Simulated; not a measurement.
# Os: response to strain

Os is deformed so: equal xy, yz and zx engineering shear strains of +2 %. What stress and forces result, by LAPW, PAW and all-electron datasets made for the crystal?

Computed with an electronic-structure code (DFT PBE, scalar-relativistic, unless a step's input says otherwise).

### 1 Starting point

It takes space group Fm-3m (No. 225, cubic). Conventional cell: a = 3.890 Å, b = 3.890 Å, c = 3.890 Å, α = 90.00°, β = 90.00°, γ = 90.00°. Os (site symmetry m-3m) has 12 Os at 2.75 Å as nearest neighbours.

Structure file:

```
CELL_PARAMETERS angstrom
0.00000 1.94500 1.94500
1.94500 0.00000 1.94500
1.94500 1.94500 0.00000
ATOMIC_POSITIONS crystal
Os 0.00000 0.00000 0.00000
```

### 2 After the deformation

Space group Fm-3m before, R-3m after.

### 3 LAPW, all electrons

File input.yaml:

```yaml
crystal:
  lattice:
    - [0.0389, 1.96445, 1.96445]
    - [1.96445, 0.0389, 1.96445]
    - [1.96445, 1.96445, 0.0389]
  atoms:
    - { symbol: Os, position: [0.0, 0.0, 0.0] }
kpoints:
  mp_grid: { grid: [14, 14, 14] }
  band_path:
    path:
      - [0.0, 0.0, 0.0]
      - [0.5, 0.5, 0.5]
      - [0.2451701269, 0.5, 0.7548298731]
      - [-0.2451701269, 0.2451701269, 0.5]
      - [0.0, 0.0, 0.5]
      - [0.0, 0.0, 0.0]
      - [-0.3725850634, 0.0, 0.3725850634]
      - [0.0, 0.3725850634, 0.6274149366]
      - [0.0, 0.5, 0.5]
    npoints: 5
scf:
  occupations: { method: fermi_dirac, width: 0.05 }
hamiltonian:
  xc: pbe
  pseudopotentials: { kind: all_electron, lapw: { basis_error: 0.0005 } }
output:
  forces: true
  stress: true
  eigenvalues: true
```

Launch:

```console
$ dft run input.yaml --threads 1 --pin off --max-ram 3072MiB --backend cpu --events-out ev --progress --plain --runs-dir out
```

Standard output, cut to the lines that bear on the results:

```text
LAPW: plane waves up to 8.933 Å⁻¹, error target 5.0e-4 eV per atom; small_component_spin mean_spin; Os in spheres of 1.362 Å, 40 of its electrons in bands, Dirac shells []
[...]
Pseudopotentials: kind: all_electron
Pseudopotential: Os, LAPW, valence charge 40, Koelling and Harmon's equation, gaussian nucleus
Functional definition: PBE
[...]
Crystal: 1 atoms, lattice volume = 14.712 Å³
Basis set: ecut = 304.0584673815864 eV, 169 PW (Γ), exchange–correlation at level 2
Bands: 24, of which v1, the nominal top of the filled ones, is band 20 counted from 1 (19 counted from 0)
Symmetry: 12 space group operations
Space group: R-3m (ITA 166), of the structure as read, at distance tolerance 2.5e-5 Å
k-points: 288 of 2744
[...]
SCF iter   1: F=—  HF=-469425.900270 eV  |F-HF|=—  |Δ(HF+E_count)|=         —  Δρ=2.61e-2  dr2=4.62e-2  ethr=1.15e-4  ⟨swp⟩=3.0  Hψ=43994  notcnv=0
[...]
the basis was enlarged: its passes take 157.1 KiB over the memory plan, 1 of 1 planned eigensolver slots
[...]
SCF iter   6: F=-469425.746360 eV  HF=-469425.746360 eV  |F-HF|=2.99e-8  |Δ(HF+E_count)|=   3.28e-7  Δρ=1.35e-5  dr2=2.42e-8  ethr=7.79e-10  ⟨swp⟩=3.0  Hψ=20637  notcnv=0
[...]
NSCF: frozen V_eff on 41 k-points
SCF converged after 6 iterations
Free energy (F): -469425.746360 eV
[...]
E sigma→0 (E₀):  -469425.741546 eV
Entropy (-TS):   -0.009628 eV (-9.628 meV/atom)
Fermi energy:    30.722763 eV
[...]
--- Forces (eV/Å), atoms counted from 1 ---
  atom   1  Os    -0.00000000     0.00000000    -0.00000000
[...]
--- Stress (GPa, compression-positive) ---
       -8.893515      -5.257146      -5.257146
       -5.257146      -8.893515      -5.257146
       -5.257146      -5.257146      -8.893515
  P = ⅓ Tr σ = -8.8935 GPa (-88.935 kbar)
--- Band table (eV; the first three rows and the last of 288) ---
  k-point 0: bands = ["-236.6450", "-236.6450", "-236.6423", "-236.6283", "-236.6283", "-55.6557", "-16.2147", "-16.1898", "-16.1894", "-16.1894", "-16.1847", "-16.1847", "-16.1847", "-14.6426", "-14.5824", "-14.5824", "20.3636", "27.6418", "28.1198", "28.1198", "30.8234", "30.8234", [...]
[...]
```

It took 22 s on 1 thread of Intel Xeon Platinum 8488C (Sapphire Rapids), shared host; peak memory 0.57 GiB.

In short: pressure -8.89 GPa; no gap.

### 4 Frozen-core PAW

File input.yaml:

```yaml
crystal:
  lattice:
    - [0.0389, 1.96445, 1.96445]
    - [1.96445, 0.0389, 1.96445]
    - [1.96445, 1.96445, 0.0389]
  atoms:
    - { symbol: Os, position: [0.0, 0.0, 0.0] }
kpoints:
  mp_grid: { grid: [14, 14, 14] }
scf:
  occupations: { method: fermi_dirac, width: 0.05 }
hamiltonian:
  xc: pbe
  pseudopotentials: { kind: paw }
output:
  forces: true
  stress: true
  eigenvalues: true
  efg: { contact_densities: true }
  write_density: true
  write_potential: true
  elf: true
  volumetric_format: npy
```

Launch:

```console
$ dft run input.yaml --threads 1 --pin off --max-ram 3072MiB --backend cpu --events-out ev --progress --plain --runs-dir out
```

Standard output, cut to the lines that bear on the results:

```text
Os: output.efg is read without spin–orbit coupling, which moves field gradients at and beside such atoms by some per cent and up to a factor of two; PAW files take it under magnetization.noncollinear and magnetization.spin_orbit
[...]
Pseudopotentials: kind: paw
Pseudopotential: Os, paw, valence charge 16, recommended cutoff 420 eV (normal)
[... 1 set-up line as earlier in the session ...]
[...]
Crystal: 1 atoms, lattice volume = 14.712 Å³
Basis set: ecut = 420 eV, 289 PW (Γ), exchange–correlation on 40×40×40 points (8 copies of the dense FFT grid, shifted against one another)
Bands: 12, of which v1, the nominal top of the filled ones, is band 8 counted from 1 (7 counted from 0)
[... 2 set-up lines as earlier in the session ...]
k-points: 288 of 2744
[...]
SCF converged after 6 iterations
Free energy (F): -11384.380098 eV
[...]
E sigma→0 (E₀):  -11384.375285 eV
Entropy (-TS):   -0.009628 eV (-9.628 meV/atom)
Fermi energy:    24.338429 eV
[...]
--- Forces (eV/Å), atoms counted from 1 ---
  atom   1  Os    -0.00000000     0.00000000     0.00000000
[...]
--- Stress (GPa, compression-positive) ---
       -8.909098      -5.259141      -5.259141
       -5.259141      -8.909098      -5.259141
       -5.259141      -5.259141      -8.909098
  P = ⅓ Tr σ = -8.9091 GPa (-89.091 kbar)
--- PAW observables at the nuclei: V_zz in 10²¹ V/m², potentials from the cell's mean, atoms counted from 1 ---
  atom   1  Os V_zz =    +5.040536   η = 0.0000   by run symmetry: allowed
            electrostatic potential = -15468.131265 V   contact ρ = 10311543.817591 e/Å³
--- Band table (eV; the first three rows and the last of 288) ---
  k-point 0: bands = ["-62.0331", "-21.0241", "-20.9642", "-20.9642", "13.9726", "21.2558", "21.7337", "21.7337", "24.4383", "24.4383", "37.7652", "42.6516"]
[...]
```

Run time: 3.9 s. Hardware: 1 thread of Intel Xeon Platinum 8488C (Sapphire Rapids), shared host; peak memory 0.44 GiB.

This run gives: pressure -8.91 GPa; no gap; Vzz Os 5.04 (η = 0.00) (10²¹ V/m²).

The fields are shown in the conventional cell of this run's space group, carried over from its grid by interpolation.

Density in a lattice plane of the grid's cell (edges 2.72 and 6.87 Å, at 0.000 of the third edge), which holds Os.

Ten even steps from '0' (0.18 e/Å³) to '9' (7.75 e/Å³):
```
9841000148
4310000013
0000000000
0000000000
0000000000
0000111000
0000121000
0000010000
0000000000
0000000000
0000000000
0000010000
0000121000
0000111000
0000000000
0000000000
0000000000
4310000013
9841000148
9962000269
```
Columns run along the first of these edges and rows up along the second, over one cell in 10 and 20 even steps from the bottom left corner. Atoms in the plane (fractional): Os at (0.00, 0.00).

ELF in the same plane.

Ten even steps from '0' (0.18) to '9' (0.67):
```
8994232499
8742232247
1122323221
3333111333
3321222123
3322454223
3322464223
2211232112
0112222211
0013343310
0112222211
2211232112
3322464223
3322454223
3321222123
3333111333
1122323221
8742232247
8994232499
0696242696
```
Columns run along the first of these edges and rows up along the second, over one cell in 10 and 20 even steps from the bottom left corner. Atoms in the plane (fractional): Os at (0.00, 0.00).

Both are smooth fields of the valence electrons: close to the nuclei they are not physical.

### 5 All-electron PAW on datasets made for the crystal

Changes to input.yaml since step 4:

```diff
@@ -13,3 +13,3 @@
   xc: pbe
-  pseudopotentials: { kind: paw }
+  pseudopotentials: { kind: all_electron, datasets: crystal }
 output:
@@ -19,5 +19 @@
   efg: { contact_densities: true }
-  write_density: true
-  write_potential: true
-  elf: true
-  volumetric_format: npy
```

Launch:

```console
$ dft run input.yaml --threads 1 --pin off --max-ram 3072MiB --backend cpu --events-out ev --progress --plain --runs-dir out
```

Standard output, cut to the lines that bear on the results:

```text
[...]
Os: output.efg is read without spin–orbit coupling, which moves field gradients at and beside such atoms by some per cent and up to a factor of two; PAW files take it under magnetization.noncollinear and magnetization.spin_orbit
[...]
[... 1 set-up line as earlier in the session ...]
Pseudopotential: Os, paw, valence charge 30, recommended cutoff 300 eV (normal), Koelling and Harmon's equation, gaussian nucleus
[... 1 set-up line as earlier in the session ...]
[...]
Crystal: 1 atoms, lattice volume = 14.712 Å³
Basis set: ecut = 300 eV, 169 PW (Γ), exchange–correlation on 32×32×32 points (8 copies of the dense FFT grid, shifted against one another)
Bands: 8, of which v1, the nominal top of the filled ones, is band 4 counted from 1 (3 counted from 0)
[... 2 set-up lines as earlier in the session ...]
k-points: 288 of 2744
[...]
Fermi energy:    30.722813 eV
[...]
  The terms above E_closure are by the made datasets' own strengths, without shells solved beside the bands.
--- Forces (eV/Å), atoms counted from 1 ---
  atom   1  Os     0.00000000     0.00000000     0.00000000
[...]
--- Stress (GPa, compression-positive) ---
       -8.892402      -5.256989      -5.256989
       -5.256989      -8.892402      -5.256989
       -5.256989      -5.256989      -8.892402
  P = ⅓ Tr σ = -8.8924 GPa (-88.924 kbar)
  It holds what live shells' own plane waves past their cutoff add
--- PAW observables at the nuclei: V_zz in 10²¹ V/m², potentials from the cell's mean, atoms counted from 1 ---
  atom   1  Os V_zz =    +5.070014   η = 0.0000   by run symmetry: allowed
            electrostatic potential = -15468.121217 V   contact ρ = 10306055.744027 e/Å³
--- Band table (eV; the first three rows and the last of 288) ---
  k-point 0: bands = ["20.3636", "27.6419", "28.1199", "28.1199", "30.8234", "30.8234", "44.1388"]
[...]
```

Run time: 9.3 s. Hardware: 1 thread of Intel Xeon Platinum 8488C (Sapphire Rapids), shared host; peak memory 0.53 GiB.

In short: pressure -8.89 GPa; no gap; Vzz Os 5.07 (η = 0.00) (10²¹ V/m²).

### 6 Stress and forces compared

Stress (GPa, compression positive):

```
          method     xx     yy     zz     yz     xz     xy
            LAPW  -8.89  -8.89  -8.89  -5.26  -5.26  -5.26
             PAW  -8.91  -8.91  -8.91  -5.26  -5.26  -5.26
crystal datasets  -8.89  -8.89  -8.89  -5.26  -5.26  -5.26
```

```
          method  pressure (GPa)  Vzz Os (10²¹ V/m²)  SCF cycles, all passes
            LAPW           -8.89                   –                       6
             PAW           -8.91                5.04                       6
crystal datasets           -8.89                5.07                       7
```

### 7 Results

| quantity | value |
| --- | --- |
| pressure | LAPW -8.89, PAW -8.91, crystal datasets -8.89 GPa |
| largest shear or deviatoric stress (LAPW) | 5.26 GPa |

**Reading.** The largest part of the stress beyond the pressure is 5.26 GPa in size. No run of the undeformed cell stands beside it, so the pressure holds what the given cell had before the change. PAW: stress within 0.02 GPa of LAPW. Crystal datasets: stress within 0.01 GPa of LAPW. Spin-orbit coupling is left out, though the cell holds Os; in elements this heavy it can shift bands and gaps by tenths of an eV.
